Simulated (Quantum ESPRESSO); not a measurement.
TmB2 in Quantum ESPRESSO: convergence with k mesh

Crystal: TmB2.

```
Tm B
1.0
     3.25730    0.00000    0.00000
    -1.62865    2.82090    0.00000
     0.00000    0.00000    3.74730
Tm B
1 2
Direct
  0.00911 0.00695 0.00577
  0.65279 0.34355 0.49727
  0.34428 0.66653 0.50408
```

The cell isn't the ideal one: atoms moved at random, drawn with an rms of 0.05 Å.

| Item | Value |
| --- | --- |
| Program | Quantum ESPRESSO 7.5 |
| Task | single point |
| Functional | PBE |
| Potentials or basis | JTH 2.0 PBE |
| Cutoff | 680 eV |
| Density cutoff | 4082 eV |
| k mesh | 1 × 1 × 1 |
| Occupations | fermi-dirac, width 0.136 eV |
| Spin | collinear spin, ferromagnetic start |
| Starting moments | [2.0, 0.0, 0.0] μB |

These are the settings of the first run; the series varies k mesh, with any setting tied to it.

Hardware: 1 thread of Arm Neoverse V1 (shared host).

Problem. The values tried are 1 × 1 × 1, 2 × 2 × 1, 2 × 2 × 2, 3 × 3 × 2, 4 × 4 × 3, 4 × 4 × 4, 5 × 5 × 4, 6 × 6 × 5, 7 × 7 × 6, loosest first. From which on does the largest force stay within 0.005 eV/Å of the tightest run that finished?

Solution. From 3 × 3 × 2 on.

```csv
k mesh,"energy less the tightest run, at zero smearing (meV/atom)",pressure (GPa),largest force (eV/Å),absolute moment (μB),SCF cycles,CPU time (s),peak memory (GiB)
1 × 1 × 1,2808.71,26.77,1.182,3.00,32,78,0.23
2 × 2 × 1,449.07,-3.56,0.428,2.96,103,280,0.24
2 × 2 × 2,140.28,-0.65,0.649,2.10,67,200,0.24
3 × 3 × 2,79.81,5.13,0.927,1.62,55,180,0.24
4 × 4 × 3,0.00,6.45,0.926,1.66,84,400,0.26
4 × 4 × 4,timed out after 530 s,-,-,-,-,-,-
5 × 5 × 4,timed out after 530 s,-,-,-,-,-,-
6 × 6 × 5,timed out after 530 s,-,-,-,-,-,-
7 × 7 × 6,timed out after 530 s,-,-,-,-,-,-
```

Not settled before the last step: the energy (to 1 meV/atom), the pressure (to 0.1 GPa), the absolute moment (to 0.02 μB). Meshes of other sizes hit other points, so gaps and Fermi surfaces needn't settle smoothly. The tightest run that finished is the yardstick and may itself not be fully converged.

Caveat, for the tightest run too: the k mesh is coarse (spacing up to 0.56 Å⁻¹), so the values aren't converged; the magnetic or orbital state may not be the lowest; spin-orbit coupling is left out, which moves the levels of the heavy elements; without U or exact exchange the f levels are misplaced, which can shift volumes. The state reached can hang on the start; a lower one may exist.
